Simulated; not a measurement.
**CH₄Ge (singlet): one geometry, many settings**

Aim: run CH₄Ge (singlet) at one geometry under a spread of methods and options, and see what each costs and gives.

Program: an electronic-structure code, Gaussian basis. Level of theory: the settings change from run to run. These are calculated values, not measurements.

17 further runs of the same task are left out: 7 that didn't finish, 10 set aside as unsound or not needed.

## 1. The system

The geometry is a PBE0/def2-TZVP stationary point (not a proven minimum). No spin-orbit coupling is included. The filled d shell of Ge may be among the frozen orbitals whatever the setting's name suggests; the logs give the count.

6 atoms, charge 0, spin multiplicity 1.

Atoms are counted from 1 here; the program's logs count them from 0.

Bond lengths: Ge1–C2 1.769 Å, Ge1–H3 1.526 Å, Ge1–H4 1.526 Å, C2–H5 1.082 Å, C2–H6 1.082 Å. Angles: C2–Ge1–H3 122.6°, C2–Ge1–H4 122.6°, H3–Ge1–H4 114.7°, Ge1–C2–H5 121.4°, Ge1–C2–H6 121.4°, H5–C2–H6 117.1°.

## 2. CCSDTQ on RHF/STO-3G

The input, in.yaml:

```yaml
crystal:
  periodic: [false, false, false]
  atoms:
    - {symbol: Ge, position_ang: [0.000000, 0.000000, 0.273860]}
    - {symbol: C, position_ang: [0.000000, 0.000000, -1.494741]}
    - {symbol: H, position_ang: [0.000000, 1.285282, 1.096845]}
    - {symbol: H, position_ang: [0.000000, -1.285282, 1.096845]}
    - {symbol: H, position_ang: [0.000000, 0.923283, -2.059354]}
    - {symbol: H, position_ang: [0.000000, -0.923283, -2.059354]}
basis:
  gaussian: {orbitals: STO-3G}
magnetization: {spin_polarized: false}
correlation: {method: ccsdtq, electrons: outside_noble_gas, diis_vectors: 4}
accuracy: high
```

The run is started by

```
$ dft run in.yaml --threads 1 --pin off --events-out ev --progress --plain --max-ram 2393MiB
```

Log, cut to the lines that bear on the results:

```text
Functional definition: HF
  name "HF"
  cite "Fock, Z. Phys. 61, 126 (1930) doi:10.1007/BF01340294"
  parent pbe
[...]
405 factors; integrals over basis functions are off by at most 6.6e-9 eV
[...]
mean field -56909.73728330 eV, -2091.3942703557 hartree, gradient 3.4e-8 eV, S^2 0.000000; 0 other end points of the search recorded, 0 dependent functions left out; unrestricted orbitals would lower it
15 core orbitals not correlated, not the lowest: weight in the atoms' cores, before any rotation towards them, 0.887 or more for the frozen orbitals, at most 0.117 for the correlated occupied ones
reference -56909.73728330 eV, -2091.3942703557 hartree; 6, 6 occupied and 6, 6 virtual orbitals, 405 factors
second order -3.16976586 eV of doubles, -0.00000000 eV of singles
cycle   1  -3.75212426 eV  change   -5.8e-1 eV  update   8.4e-2
[...]
cycle  23  -4.27133743 eV  change   3.3e-10 eV  update  4.2e-10
Total energy: -56914.00862072 eV, -2091.5512391110 hartree
```

It took 7 s on 1 thread of Arm Neoverse V1, shared host.

From the report: correlation -4.2713 eV; T1 0.008; largest double amplitude 0.28.

## 3. BCCD/cc-pVDZ

in.yaml: that of step 2 with these lines changed.

```diff
@@ -10,5 +10,6 @@
 basis:
-  gaussian: {orbitals: STO-3G}
-magnetization: {spin_polarized: false}
-correlation: {method: ccsdtq, electrons: outside_noble_gas, diis_vectors: 4}
-accuracy: high
+  gaussian: {orbitals: cc-pVDZ, point_charges: [{charge: 0.50, position_ang: [3.835, 0.428, -0.767]}]}
+magnetization: {spin_polarized: true, initial_magnetization: 0}
+hamiltonian: {xc: {name: PBE0}}
+correlation: {method: bccd, electrons: outside_noble_gas}
+scf: {lower_state_search: light}
```

Same command.

Log, cut to the lines that bear on the results:

```text
Functional definition: PBE0
  name "PBE0"
  cite "Adamo & Barone, J. Chem. Phys. 110, 6158 (1999) doi:10.1063/1.478522"
  cite "Perdew, Burke & Ernzerhof, Phys. Rev. Lett. 77, 3865 (1996) doi:10.1103/PhysRevLett.77.3865"
  parent pbe
[...]
632 factors; integrals over basis functions are off by at most 1.1e-3 eV
[...]
mean field -57609.27860454 eV, -2117.1019397452 hartree, gradient 1.2e-6 eV, S^2 0.000000; 4 other end points of the search recorded, 0 dependent functions left out
15 core orbitals not correlated: weight in the atoms' cores, before any rotation towards them, 0.999 or more for the frozen orbitals, at most 0.001 for the correlated occupied ones
reference -57564.19852149 eV, -2115.4452772498 hartree; 6, 6 occupied and 40, 40 virtual orbitals, 632 factors
second order -6.83396572 eV of doubles, -0.20479757 eV of singles
cycle   1  -7.36674252 eV  change   -3.3e-1 eV  update   7.4e-2
[...]
cycle  10  -7.68582999 eV  change    3.5e-6 eV  update   4.7e-6
Total energy: -57571.88435149 eV, -2115.7277262923 hartree
```

Run time: 7 s. Hardware: 1 thread of Arm Neoverse V1, shared host.

From the report: ⟨S²⟩ of the determinant 0.000 (pure singlet: 0.00); correlation -7.6858 eV; largest double amplitude 0.16.

## 4. BCCD(T) on UHF/cc-pVDZ

in.yaml: that of step 3 with these lines changed.

```diff
@@ -10,6 +10,6 @@
 basis:
-  gaussian: {orbitals: cc-pVDZ, point_charges: [{charge: 0.50, position_ang: [3.835, 0.428, -0.767]}]}
+  gaussian: {orbitals: cc-pVDZ}
 magnetization: {spin_polarized: true, initial_magnetization: 0}
-hamiltonian: {xc: {name: PBE0}}
-correlation: {method: bccd, electrons: outside_noble_gas}
-scf: {lower_state_search: light}
+correlation: {method: bccd_t, electrons: outside_noble_gas, diis_vectors: 2}
+accuracy: high
+output: {forces: true}
```

Same command.

Log, cut to the lines that bear on the results:

```text
Functional definition: HF
  name "HF"
  cite "Fock, Z. Phys. 61, 126 (1930) doi:10.1007/BF01340294"
  parent pbe
[...]
1364 factors; integrals over basis functions are off by at most 4.4e-9 eV
[...]
mean field -57564.62408681 eV, -2115.4609164866 hartree, gradient 2.2e-8 eV, S^2 0.404678; 3 other end points of the search recorded, 0 dependent functions left out
15 core orbitals not correlated: weight in the atoms' cores, before any rotation towards them, 0.998 or more for the frozen orbitals, at most 0.001 for the correlated occupied ones
reference -57564.62408681 eV, -2115.4609164866 hartree; 6, 6 occupied and 40, 40 virtual orbitals, 1364 factors
second order -6.01252153 eV of doubles, -0.00000000 eV of singles
cycle   1  -6.73180204 eV  change   -7.2e-1 eV  update   9.3e-2
[...]
cycle  43  -7.31740205 eV  change   6.7e-11 eV  update  2.1e-10
perturbative correction -0.28328344 eV, -0.0104104745 hartree
[...]
Total energy: -57572.22477230 eV, -2115.7402365265 hartree
Atom 0 at     0.000000     0.000000     0.273860 Å, force     0.000000    -0.000000     0.943193 eV/Å
Atom 1 at     0.000000     0.000000    -1.494741 Å, force    -0.000000     0.000000    -0.466766 eV/Å
Atom 2 at     0.000000     1.285282     1.096845 Å, force    -0.000000     0.147194     0.082578 eV/Å
Atom 3 at     0.000000    -1.285282     1.096845 Å, force    -0.000000    -0.147194     0.082578 eV/Å
Atom 4 at     0.000000     0.923283    -2.059354 Å, force     0.000000     0.481860    -0.320791 eV/Å
Atom 5 at     0.000000    -0.923283    -2.059354 Å, force     0.000000    -0.481860    -0.320791 eV/Å
Dipole moment:    -0.000000    -0.000000     0.084044 e Å
```

It took 32 s on 1 thread of Arm Neoverse V1, shared host; peak memory 0.53 GiB.

From the report: ⟨S²⟩ of the determinant 0.405 (pure singlet: 0.00); correlation -7.6007 eV; largest double amplitude 0.16.

## 5. All runs side by side

Where basis and cores are those of an earlier RCCSDT(Q)/cc-pVDZ run (-57572.2739 eV), and the state is the same kind, the miss against it is given.

```
                                                 level         correlated  functions  energy (eV)  from RCCSDT(Q) (meV)  time
                                  CCSDTQ on RHF/STO-3G  outside noble gas         27  -56914.0086                         7 s
BCCD/cc-pVDZ (beside a point charge, on PBE0 orbitals)  outside noble gas         61  -57571.8844                         7 s
                                BCCD(T) on UHF/cc-pVDZ  outside noble gas         61  -57572.2248                  49.1  32 s
```

## 6. What came out

```
quantity                         value
    runs                             3
quickest     CCSDTQ on RHF/STO-3G, 7 s
 slowest  BCCD(T) on UHF/cc-pVDZ, 32 s
```

What this shows: Total energies in different bases, with other cores or another treatment of relativity can't be set against each other. BCCD(T) on UHF/cc-pVDZ took 5 times as long as CCSDTQ on RHF/STO-3G; the jobs differ in more than the method.
